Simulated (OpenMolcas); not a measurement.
# Tc²⁺ among point charges: CASSCF levels and susceptibility

How does a field of 6 point charges split the states of Tc²⁺, and what χT follows?

Method: state-averaged CASSCF, spin-orbit coupling by RASSI with atomic mean-field integrals. Code: OpenMolcas 26.06.

1 further run of the same task is left out (it didn't finish).

## (1) Starting point

```
Species                           : Tc²⁺ (technetium, Z = 43, 41 electrons)
Basis                             : ANO-RCC-VDZP [6s5p3d1f], 43 functions
Scalar Hamiltonian                : DKH2, point nucleus
Inactive shells                   : 1s 2s 2p 3s 3p 3d 4s 4p
Active space                      : 5 electrons in 5 orbitals (4d)
Some configurations of this space : 4d5
Orbitals                          : optimised for each spin and parity, averaged over all roots
```

Outer shells as boxes (Hund's rule):

4d5
```
4d [↑ ][↑ ][↑ ][↑ ][↑ ]
```

The ion sits among 6 point charges of -1.7 e arranged as a tetragonal octahedron (D4h), 1.78 Å from the ion, with the axial distance 1.709 Å. The active orbitals were held to one l.

Each step is its own input file, run in one work folder so that later steps find the files of earlier ones. Labels, J, g values, rates, χT and fits are worked out afterwards by a script from the matrices that RASSI stores. The input lists half of the charges; inversion (Group=XYZ) makes the rest.

## (2) Basis and integrals

a.inp reads:

```
&GATEWAY
Coord
1

Tc 0.0 0.0 0.0
Basis=ANO-RCC-VDZP
Group=XYZ
NoMove
AngMom=0.0 0.0 0.0
AMFI
XField
3 Angstrom 0
1.780000 0.000000 0.000000 -1.700000
0.000000 1.780000 0.000000 -1.700000
0.000000 0.000000 1.708800 -1.700000
&SEWARD
```

Started as:

```console
OMP_NUM_THREADS=1 MOLCAS_MEM=1689 MOLCAS_PROJECT=a pymolcas a.inp > a.log
```

Log:

```text
Basis set label: TC.ANO-RCC...6S5P3D1F.

      Electronic valence basis set:
      ------------------
      Associated Effective Charge  43.000000 au
      Associated Actual Charge     43.000000 au
      Nuclear Model: Point charge

      Shell  nPrim  nBasis  Cartesian Spherical Contaminant
         s      21       6        X
         p      18       5        X
         d      13       3                 X
         f       6       1                 X
                  Relativistic Douglas-Kroll-Hess integrals:
                    - DKH order of Hamiltonian: 2
                    - DKH order of Properties : 0
                  Atomic mean-field integrals
```

## (3) CASSCF: sextets of even parity, 1 root

a.inp reads:

```
&RASSCF
FileOrb=start.orb
Symmetry=1
Spin=6
nActEl=5 0 0
Inactive=9 9
Ras2=5 0
CIRoot=1 1 1
SDav=1
CIMx=300
Iter=120 100
PrWF=0.3
OrbListing=Nothing
MaxOrb=0
SupSym
1
15 4 5 6 7 8 10 11 12 13 14 17 18 19 20 21
0
>>> COPY $Project.JobIph JOB001
```

Started as:

```console
OMP_NUM_THREADS=1 MOLCAS_MEM=1689 MOLCAS_PROJECT=a pymolcas a.inp > a.log
```

start.orb holds the contracted functions of the basis, ordered by shell, or the orbitals of the step before.

Log:

```text
Wave function specifications:
      -----------------------------

      Number of closed shell electrons          36
      Number of electrons in active shells       5
      Max number of holes in RAS1 space          0
      Max nr of electrons in RAS3 space          0
      Number of inactive orbitals               18
      Number of active orbitals                  5
      Number of secondary orbitals              20
      Spin quantum number                      2.5
      State symmetry                             1
Orbital specifications:
      -----------------------

      Symmetry species                           1   2
                                                ag  au
      Frozen orbitals                            0   0
      Inactive orbitals                          9   9
      Active orbitals                            5   0
      RAS1 orbitals                              0   0
      RAS2 orbitals                              5   0
      RAS3 orbitals                              0   0
      Secondary orbitals                         7  13
      Deleted orbitals                           0   0
      Number of basis functions                 21  22
      Number of CSFs                             1
      Number of root(s) required                 1
      Iter CI   SX   CI       RASSCF       Energy    max ROT     max BLB   max BLB  Level Ln srch  Step   QN
          iter iter root      energy       change     param      element    value   shift minimum  type update
 Nr of preliminary CI iterations:   1
      Total energies have been shifted. Add                -4000.00 au
        1   1    7    1  -287.96731922    0.00E+00   1.26E-01*  12  19 1  1.01E-01*  0.08   0.00    SX    NO
        2   1    7    1  -288.00859311   -4.13E-02*  4.69E-02   10  17 1 -2.96E-02*  0.07   0.00    SX    NO
        3   1    6    1  -288.01358614   -4.99E-03*  1.98E-02    9  15 2 -1.94E-02*  0.04   0.00    SX    NO
        4   1    6    1  -288.01414390   -5.58E-04*  1.01E-02    8  14 2  8.29E-03*  0.05   0.00    SX    NO
        5   1    6    1  -288.01425690   -1.13E-04*  2.95E-03    9  15 2 -6.81E-03*  0.04   0.64    QN   YES
        6   1    5    1  -288.01432037   -6.35E-05*  3.72E-04    9  15 2 -4.25E-04*  0.05   1.04    QN   YES
        7   1    4    1  -288.01432092   -5.49E-07*  1.01E-04    9  19 2 -5.95E-05   0.04   1.23    QN   YES
        8   1    3    1  -288.01432095   -2.57E-08*  2.53E-06    9  19 2 -2.60E-06   0.04   1.01    QN   YES
        9   1    2    1  -288.01432095   -2.82E-11   4.93E-07    9  19 2 -3.90E-07   0.04   1.08    QN   YES
      Convergence after  9 iterations
       10   1    2    1  -288.01432095    0.00E+00   4.93E-07   10  17 1  1.06E-07   0.04   1.08    QN   YES
      Natural orbitals and occupation numbers for root  1
      sym 1:   1.000000   1.000000   1.000000   1.000000   1.000000
::    RASSCF root number  1 Total energy:  -4288.01432095
```

## (4) Reference wave functions, quartets of even parity, 24 roots

a.inp reads:

```
&RASSCF
FileOrb=start.orb
Symmetry=1
Spin=4
nActEl=5 0 0
Inactive=9 9
Ras2=5 0
CIRoot=24 24 1
SDav=24
CIMx=300
Iter=120 100
PrWF=0.3
OrbListing=Nothing
MaxOrb=0
SupSym
1
15 4 5 6 7 8 10 11 12 13 14 17 18 19 20 21
0
>>> COPY $Project.JobIph JOB002
```

Log:

```text
Wave function specifications:
      -----------------------------

      Number of closed shell electrons          36
      Number of electrons in active shells       5
      Max number of holes in RAS1 space          0
      Max nr of electrons in RAS3 space          0
      Number of inactive orbitals               18
      Number of active orbitals                  5
      Number of secondary orbitals              20
      Spin quantum number                      1.5
      State symmetry                             1
Orbital specifications:
      -----------------------

      Symmetry species                           1   2
                                                ag  au
      Frozen orbitals                            0   0
      Inactive orbitals                          9   9
      Active orbitals                            5   0
      RAS1 orbitals                              0   0
      RAS2 orbitals                              5   0
      RAS3 orbitals                              0   0
      Secondary orbitals                         7  13
      Deleted orbitals                           0   0
      Number of basis functions                 21  22
      Number of CSFs                            24
      Number of root(s) required                24
      Iter CI   SX   CI       RASSCF       Energy    max ROT     max BLB   max BLB  Level Ln srch  Step   QN
          iter iter root      energy       change     param      element    value   shift minimum  type update
 Nr of preliminary CI iterations:   1
      Total energies have been shifted. Add                -4000.00 au
        1   1    4    0  -287.88321422    0.00E+00  -2.04E-02   14  21 1 -1.49E-02*  0.01   0.00    SX    NO
        2   1    6    0  -287.88382808   -6.14E-04*  1.26E-02    7  14 2 -1.59E-02*  0.00   0.00    SX    NO
        3   1    6    0  -287.88396253   -1.34E-04*  9.89E-03    7  14 2  9.57E-03*  0.01   0.00    SX    NO
        4   1    6    0  -287.88403641   -7.39E-05*  7.46E-03    7  14 2 -7.69E-03*  0.00   0.00    SX    NO
        5   1    6    0  -287.88407764   -4.12E-05*  3.20E-03    7  14 2  5.80E-03*  0.01   0.57    LS   YES
        6   1    4    0  -287.88413594   -5.83E-05*  5.74E-05   11  18 1 -5.10E-05   0.00   1.01    QN   YES
        7   1    3    0  -287.88413596   -1.33E-08*  3.52E-06    7  14 2 -8.74E-06   0.00   1.04    QN   YES
        8   1    3    0  -287.88413596   -1.26E-10   3.58E-07    7  14 2 -1.44E-06   0.00   1.12    QN   YES
      Convergence after  8 iterations
        9   1    3    0  -287.88413596    2.73E-12   3.58E-07    9  19 2 -6.05E-08   0.00   1.12    QN   YES
      Natural orbitals and occupation numbers for root  1
      sym 1:   1.002026   1.007195   0.018493   1.981231   0.991056
      Natural orbitals and occupation numbers for root  2
      sym 1:   1.007195   1.981231   0.018493   0.991056   1.002026
      Natural orbitals and occupation numbers for root  3
      sym 1:   1.985041   1.000000   1.000000   1.000000   0.014959
::    RASSCF root number  1 Total energy:  -4288.00897120
::    RASSCF root number  2 Total energy:  -4288.00897120
::    RASSCF root number  3 Total energy:  -4288.00129130
::    RASSCF root number  4 Total energy:  -4287.99432010
::    RASSCF root number  5 Total energy:  -4287.97176448
::    RASSCF root number  6 Total energy:  -4287.97176448
::    RASSCF root number  7 Total energy:  -4287.91686990
::    RASSCF root number  8 Total energy:  -4287.91598986
::    RASSCF root number  9 Total energy:  -4287.91452949
::    RASSCF root number 10 Total energy:  -4287.91111673
::    RASSCF root number 11 Total energy:  -4287.91111673
::    RASSCF root number 12 Total energy:  -4287.91008364
::    RASSCF root number 13 Total energy:  -4287.89066190
::    RASSCF root number 14 Total energy:  -4287.88579130
::    RASSCF root number 15 Total energy:  -4287.86971167
::    RASSCF root number 16 Total energy:  -4287.86815778
::    RASSCF root number 17 Total energy:  -4287.86815778
::    RASSCF root number 18 Total energy:  -4287.82239596
::    RASSCF root number 19 Total energy:  -4287.78162848
::    RASSCF root number 20 Total energy:  -4287.77781957
::    RASSCF root number 21 Total energy:  -4287.77781957
::    RASSCF root number 22 Total energy:  -4287.75321390
::    RASSCF root number 23 Total energy:  -4287.75321390
::    RASSCF root number 24 Total energy:  -4287.73390208
```

## (5) CASSCF: doublets of even parity, 75 roots

a.inp reads:

```
&RASSCF
FileOrb=start.orb
Symmetry=1
Spin=2
nActEl=5 0 0
Inactive=9 9
Ras2=5 0
CIRoot=75 75 1
SDav=75
CIMx=300
Iter=120 100
PrWF=0.3
OrbListing=Nothing
MaxOrb=0
SupSym
1
15 4 5 6 7 8 10 11 12 13 14 17 18 19 20 21
0
>>> COPY $Project.JobIph JOB003
```

Log:

```text
Wave function specifications:
      -----------------------------

      Number of closed shell electrons          36
      Number of electrons in active shells       5
      Max number of holes in RAS1 space          0
      Max nr of electrons in RAS3 space          0
      Number of inactive orbitals               18
      Number of active orbitals                  5
      Number of secondary orbitals              20
      Spin quantum number                      0.5
      State symmetry                             1
Orbital specifications:
      -----------------------

      Symmetry species                           1   2
                                                ag  au
      Frozen orbitals                            0   0
      Inactive orbitals                          9   9
      Active orbitals                            5   0
      RAS1 orbitals                              0   0
      RAS2 orbitals                              5   0
      RAS3 orbitals                              0   0
      Secondary orbitals                         7  13
      Deleted orbitals                           0   0
      Number of basis functions                 21  22
      Number of CSFs                            75
      Number of root(s) required                75
      Iter CI   SX   CI       RASSCF       Energy    max ROT     max BLB   max BLB  Level Ln srch  Step   QN
          iter iter root      energy       change     param      element    value   shift minimum  type update
 Nr of preliminary CI iterations:   1
      Total energies have been shifted. Add                -4000.00 au
        1   1    4    0  -287.80657716    0.00E+00  -1.20E-02   12  19 1 -8.91E-03*  0.00   0.00    SX    NO
        2   1    6    0  -287.80678519   -2.08E-04*  8.43E-03    7  14 2 -9.67E-03*  0.00   0.00    SX    NO
        3   1    6    0  -287.80683387   -4.87E-05*  6.72E-03    8  13 2  6.19E-03*  0.00   0.00    SX    NO
        4   1    6    0  -287.80686086   -2.70E-05*  5.34E-03    8  13 2 -5.16E-03*  0.00   0.00    SX    NO
        5   1    6    0  -287.80687842   -1.76E-05*  2.34E-03    8  13 2  4.06E-03*  0.00   0.56    LS   YES
        6   1    4    0  -287.80690785   -2.94E-05*  3.47E-05   12  19 1 -3.38E-05   0.00   1.01    QN   YES
        7   1    3    0  -287.80690785   -3.57E-09   4.91E-06   12  19 1 -3.31E-06   0.00   1.06    QN   YES
      Convergence after  7 iterations
        8   1    3    0  -287.80690785   -4.46E-11   4.91E-06    8  13 2 -5.41E-07   0.00   1.06    QN   YES
      Natural orbitals and occupation numbers for root  1
      sym 1:   1.960728   1.026042   0.042588   0.011552   1.959090
      Natural orbitals and occupation numbers for root  2
      sym 1:   1.960728   1.959090   0.042588   0.011552   1.026042
      Natural orbitals and occupation numbers for root  3
      sym 1:   1.945786   1.945786   0.009988   0.059616   1.038824
::    RASSCF root number  1 Total energy:  -4288.03387813
::    RASSCF root number  2 Total energy:  -4288.03387813
::    RASSCF root number  3 Total energy:  -4288.02712472
::    RASSCF root number  4 Total energy:  -4287.96215211
::    RASSCF root number  5 Total energy:  -4287.96002586
::    RASSCF root number  6 Total energy:  -4287.96002586
::    RASSCF root number  7 Total energy:  -4287.95384372
::    RASSCF root number  8 Total energy:  -4287.95335244
::    RASSCF root number  9 Total energy:  -4287.95335244
::    RASSCF root number 10 Total energy:  -4287.95002472
::    RASSCF root number 11 Total energy:  -4287.94867719
::    RASSCF root number 12 Total energy:  -4287.94335749
::    RASSCF root number 13 Total energy:  -4287.93310911
::    RASSCF root number 14 Total energy:  -4287.91837625
::    RASSCF root number 15 Total energy:  -4287.91444048
::    RASSCF root number 16 Total energy:  -4287.91444048
::    RASSCF root number 17 Total energy:  -4287.90203921
::    RASSCF root number 18 Total energy:  -4287.89862264
::    RASSCF root number 19 Total energy:  -4287.89862264
::    RASSCF root number 20 Total energy:  -4287.89612785
::    RASSCF root number 21 Total energy:  -4287.88195880
::    RASSCF root number 22 Total energy:  -4287.86688243
::    RASSCF root number 23 Total energy:  -4287.86423563
::    RASSCF root number 24 Total energy:  -4287.86423563
::    RASSCF root number 25 Total energy:  -4287.86287633
::    RASSCF root number 26 Total energy:  -4287.85361212
::    RASSCF root number 27 Total energy:  -4287.84773404
::    RASSCF root number 28 Total energy:  -4287.84716293
::    RASSCF root number 29 Total energy:  -4287.84716293
::    RASSCF root number 30 Total energy:  -4287.84620662
```

(Part 1 of 2 ends here.)

The OpenMolcas run behind this needed 18 s (wall time) on one thread (processor not recorded).
